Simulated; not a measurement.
# TlAg3Te2: guest atoms put in, part 2 of 2

Aim: for TlAg3Te2, put Li on empty sites and find the uptake energy and the swelling.

DFT PBE+D3(BJ), scalar-relativistic, plane waves, PAW. Earlier steps stand in the parts before.

**6. Full relaxation**

File input.yaml:

```yaml
crystal:
  lattice:
    - [1.1492503336, -9.3504208072, 0.0]
    - [2.3607556002, 9.5813786223, 0.0]
    - [0.0, 0.0, 4.9479090385]
  atoms:
    - { symbol: Tl, position: [0.0, 0.0, -0.0284296868] }
    - { symbol: Ag, position: [0.5, 0.5, 0.4683425204] }
    - { symbol: Ag, position: [0.3540931956, 0.7354531326, -0.0213482566] }
    - { symbol: Ag, position: [0.6459068044, 0.2645468674, -0.0213482566] }
    - { symbol: Te, position: [0.3284332118, 1.0687836554, 0.4788136846] }
    - { symbol: Te, position: [0.6715667882, -0.0687836554, 0.4788136846] }
    - { symbol: Li, position: [0.0, 0.5, 0.4784896437] }
basis:
  ecutwfc: 420
kpoints:
  mp_grid: { grid: [10, 8, 6] }
hamiltonian:
  xc: pbe
  dispersion: d3bj
scf:
  occupations: { method: gaussian, width: 0.1 }
output:
  forces: true
  stress: true
  eigenvalues: true
  write_density: true
  write_potential: true
  elf: true
  volumetric_format: npy
relax:
  adjacent_minimum: "off"
  f_tol: 0.025
  max_steps: 70
  cell: { stress_tol: 0.12 }
```

Started as:

```
$ dft run input.yaml --threads 2 --pin off --max-ram 5120MiB --backend cpu --events-out ev --progress --plain --runs-dir out
```

The program printed:

```text
Warning: RAYON_NUM_THREADS=2 ignored (pool sized by the plan → 2); use --threads N
basis.fft_grid_basis auto: the FFT boxes are laid along the combinations [[1, 1, 0], [-1, 0, 0], [0, 0, 1]] of the cell's own vectors, 3.518, 9.421 and 4.948 Å long. The dense box has 24×64×36 points. Along the cell's own vectors, as sized, it would have 64×72×36, 3.00 times as many. basis.fft_grid_basis: typed keeps the cell's own vectors: state it where this run's energies or levels are differenced outside the engine with another run's, or held beside a run that keeps those vectors. Those combinations have planes normal to reciprocal vector 3, as the cell's own vectors have. Each planar average written beside output.write_density, output.write_potential has a row for each plane of the box: 36. The volumetric files lie along those combinations, not along the cell's own vectors: a cube or XSF file states them, and fields.json those of NumPy files.
Engine: dft, x86_64-unknown-linux-gnu
Pseudopotentials: kind: paw
Pseudopotential: Tl, paw, valence charge 13, recommended cutoff 420 eV (normal), Tl.paw
Pseudopotential: Ag, paw, valence charge 19, recommended cutoff 420 eV (normal), Ag.paw
Pseudopotential: Te, paw, valence charge 16, recommended cutoff 420 eV (normal), Te.paw
Pseudopotential: Li, paw, valence charge 3, recommended cutoff 420 eV (normal), Li.paw
Functional definition: PBE
  parameter kappa = 0.804
  parameter beta = 0.06672455060314922
  exchange = pbe_x(kappa = kappa, mu = beta*pi^2/3)
  correlation = pbe_c(beta = beta)
Crystal: 7 atoms, lattice volume = 163.704 Å³
Basis set: ecut = 420 eV, 3191 PW (Γ), FFT grids on a1+a2, −a1, a3, exchange–correlation on 48×128×72 points (8 copies of the dense FFT grid, shifted against one another)
Bands: 63, of which v1, the nominal top of the filled ones, is band 53 counted from 1 (52 counted from 0)
Symmetry: 2 space group operations
Space group: P2 (ITA 3), of the structure as read, at distance tolerance 5.5e-5 Å
k-points: 168 of 480 (time reversal used)
Non-local potential: Tl, projectors of the file, l = 0: 2, l = 1: 2, l = 2: 2, l = 3: 1
Non-local potential: Ag, projectors of the file, l = 0: 3, l = 1: 2, l = 2: 2, l = 3: 1
Non-local potential: Te, projectors of the file, l = 0: 2, l = 1: 2, l = 2: 2, l = 3: 2
Non-local potential: Li, projectors of the file, l = 0: 3, l = 1: 2, l = 2: 1
PAW form: soft (Blöchl's): semilocal exchange-correlation on the pseudo side does not see the compensation charge
PAW one-centre angular grid: Tl, 590 points (default); XC on 64 Gauss nodes
PAW one-centre angular grid: Ag, 590 points (default); XC on 64 Gauss nodes
PAW one-centre angular grid: Te, 590 points (default); XC on 64 Gauss nodes
PAW one-centre angular grid: Li, 110 points (default); XC on 64 Gauss nodes
Initial density: superposition of atomic densities (neutral atoms: chi_scale 0, normalization atom), corrected by the library's trained network
Initial wavefunctions: pseudopotential atomic-orbital guess
Functional: x = pbe(κ = 0.804, μ = 0.2195149727645171), c = pbe(β = 0.06672455060314922)
SCF iter   1: F=—  HF=-48383.872991 eV  |F-HF|=—  |Δ(HF+E_count)|=         —  Δρ=2.77e-3  dr2=4.18e-2  ethr=1.77e-3  ⟨swp⟩=7.1  Hψ=40072  notcnv=0  defer=118
preconditioner: auto → LDOS  [metal: Δε(μ)=0.005 eV  Ē_g=9.667 eV  σ=0.100 eV  W_gap=0.03  n_scr=46 (ndim 8)  ℏωp=22.3 eV  f_vac=0.012  D(μ)=2.55/eV (n_scr^D=10)  β→1.0]
SCF iter   2: F=—  HF=-48383.864650 eV  |F-HF|=—  |Δ(HF+E_count)|=   8.34e-3  Δρ=1.58e-3  dr2=4.43e-3  ethr=3.98e-5  ⟨swp⟩=2.0  Hψ=16382  notcnv=0  defer=184
SCF iter   3: F=—  HF=-48383.864229 eV  |F-HF|=—  |Δ(HF+E_count)|=   4.21e-4  Δρ=1.20e-3  dr2=2.18e-3  ethr=4.22e-6  ⟨swp⟩=2.0  Hψ=18777  notcnv=0  defer=184
SCF iter   4: F=—  HF=-48383.863631 eV  |F-HF|=—  |Δ(HF+E_count)|=   5.98e-4  Δρ=2.81e-4  dr2=1.58e-4  ethr=2.08e-6  ⟨swp⟩=2.0  Hψ=17799  notcnv=0  defer=184
SCF iter   5: F=—  HF=-48383.863588 eV  |F-HF|=—  |Δ(HF+E_count)|=   4.27e-5  Δρ=8.96e-5  dr2=1.33e-5  ethr=1.50e-7  ⟨swp⟩=2.0  Hψ=18770  notcnv=0  defer=184
SCF iter   6: F=—  HF=-48383.863586 eV  |F-HF|=—  |Δ(HF+E_count)|=   1.74e-6  Δρ=1.89e-5  dr2=6.63e-7  ethr=1.27e-8  ⟨swp⟩=2.0  Hψ=17780  notcnv=0  defer=184
SCF iter   7: F=-48383.863586 eV  HF=-48383.863586 eV  |F-HF|=2.35e-8  |Δ(HF+E_count)|=   7.14e-9  Δρ=5.38e-6  dr2=6.99e-8  ethr=9.52e-11  ⟨swp⟩=15.4  Hψ=82866  notcnv=0
SCF 1 converged in 7 iterations: F = -48383.863586 eV  dr2 = 6.99e-8
relax step   1: F+E_penalty+E_count = -48383.86358629 eV  Δ(F+E_penalty+E_count) = +0.000e0 eV  max|allowed force component| = 5.241e-2 eV/Å  Δτ_max = 0.0000 Å  P = -0.078 GPa  Ω = 163.704 Å³  (7 SCF iters, dr2 threshold 1.00e-7 eV, accepted)
[... 12 lines left out ...]
relax step   2: F+E_penalty+E_count = -48383.87357278 eV  Δ(F+E_penalty+E_count) = -9.986e-3 eV  max|allowed force component| = 2.354e-2 eV/Å  Δτ_max = 0.0339 Å  P = -0.013 GPa  Ω = 162.892 Å³  energy of the carried Pulay correction = +2.200e-4 eV  (5 SCF iters, dr2 threshold 6.06e-7 eV, accepted)
[... 23 lines left out ...]
relax step   4: F+E_penalty+E_count = -48383.88294416 eV  Δ(F+E_penalty+E_count) = +3.209e-4 eV  max|allowed force component| = 1.029e-1 eV/Å  Δτ_max = 0.0284 Å  P = -0.112 GPa  Ω = 162.642 Å³  energy of the carried Pulay correction = +2.882e-4 eV  (6 SCF iters, dr2 threshold 1.81e-7 eV, rejected (line search))
[... 13 lines left out ...]
relax step   5: F+E_penalty+E_count = -48383.88614944 eV  Δ(F+E_penalty+E_count) = -2.884e-3 eV  max|allowed force component| = 1.140e-2 eV/Å  Δτ_max = 0.0159 Å  P = +0.001 GPa  Ω = 162.269 Å³  energy of the carried Pulay correction = +3.899e-4 eV  (8 SCF iters, accepted)
[... 5 lines left out ...]
Step cancelled. What follows is not a result of the run: it is the report of the last solve that finished, which converged after 8 SCF iterations.
Free energy (F): -48383.886149 eV
Harris-Foulkes:  -48383.886149 eV  (|F-HF|=4.37e-11)
Internal energy: -48383.873635 eV  (E = F + TS)
E sigma→0 (E₀):  -48383.879892 eV
Entropy (-TS):   -0.012515 eV (-1.788 meV/atom)
Fermi energy:    11.337777 eV
--- Per-component energies (eV) ---
  E_band       = -1542.091387
  E_kinetic    = 2301.358394
  E_local      = -12242.564759  (includes V_loc(G=0)·N_el)
  E_nonlocal   = -94.490671
  E_hartree    = 5922.855959
  E_xc         = -1044.804752
  E_vxc        = -1069.016775  (∫ρ·V_xc dr)
  E_paw        = -31217.784676  (= ΣΔE_a)
  E_vpaw       = -2283.089672  (= ΣTr[D̂ρ^β])
  E_aug_tail   = 0.000562  (compensation charges beyond the density's cutoff)
  E_ewald      = -12005.449944
  E_disp       = -2.993747  (pairwise vdW)
  E_smearing   = -0.012515  (= −TS)
  E_closure    = 0.000000  (closes the sum)
  Σ components = -48383.886149   (vs F -48383.886149, Δ=0.00e0)
--- Forces (eV/Å), atoms counted from 1 ---
  atom   1  Tl     0.00000000    -0.00000000    -0.00090693
  atom   2  Ag    -0.00000000     0.00000000     0.00350206
  atom   3  Ag     0.00831165     0.00437978    -0.00529857
  atom   4  Ag    -0.00831165    -0.00437978    -0.00529857
  atom   5  Te     0.01140130     0.01034088     0.00335543
  atom   6  Te    -0.01140130    -0.01034088     0.00335543
  atom   7  Li    -0.00000000     0.00000000     0.00128591
  max |Σ_I F_I| component: 5.24e-6 eV/Å
--- Stress (GPa, compression-positive) ---
       -0.112767       0.093275       0.000000
        0.093275      -0.094614      -0.000000
        0.000000      -0.000000       0.080226
  P = ⅓ Tr σ = -0.0424 GPa (-0.424 kbar)
--- Band table (eV; the first three rows and the last of 168) ---
[... 4 lines left out ...]
End of that report.
Error: SIGTERM received: cancelled by the caller after 1 completed SCF iterations
```

Wall time 4.3 min (2 threads of Intel Xeon 6975P-C (Granite Rapids), shared host).

Step by step:

| step | energy from step 1 (eV/cell) | largest force component (eV/Å) | pressure (GPa) | volume (Å³) |
| --- | --- | --- | --- | --- |
| 1 | 0.0000 | 0.0524 | -0.08 | 163.70 |
| 2 | -0.0100 | 0.0235 | -0.01 | 162.89 |
| 3 | -0.0197 | 0.0460 | 0.11 | 161.83 |
| 4x | -0.0194 | 0.1029 | -0.11 | 162.64 |
| 5 | -0.0226 | 0.0114 | 0.00 | 162.27 |

Step 1 is the start. 1 step was tried and not accepted (marked x). 

| input's cell | before | last step | change |
| --- | --- | --- | --- |
| a (Å) | 9.421 | 9.654 | +2.5 % |
| b (Å) | 9.868 | 10.202 | +3.4 % |
| c (Å) | 4.948 | 4.908 | -0.8 % |
| γ (°) | 159.15 | 160.39 | +1.24° |
| volume (Å³/atom) | 23.39 | 23.18 | -0.9 % |

The largest move, 0.09 Å, apart from the change of the cell, is shared by several atoms, Te5 among them.

**7. Summary of results**

What follows sums up all 2 parts.

```
                                 quantity                          value
1 Li put on empty site 2 in one host cell  last run: relaxation, timeout
```

What this shows: Cases that were not finished in the time allowed give no energy. The runs treat Te, Tl without spin-orbit coupling.
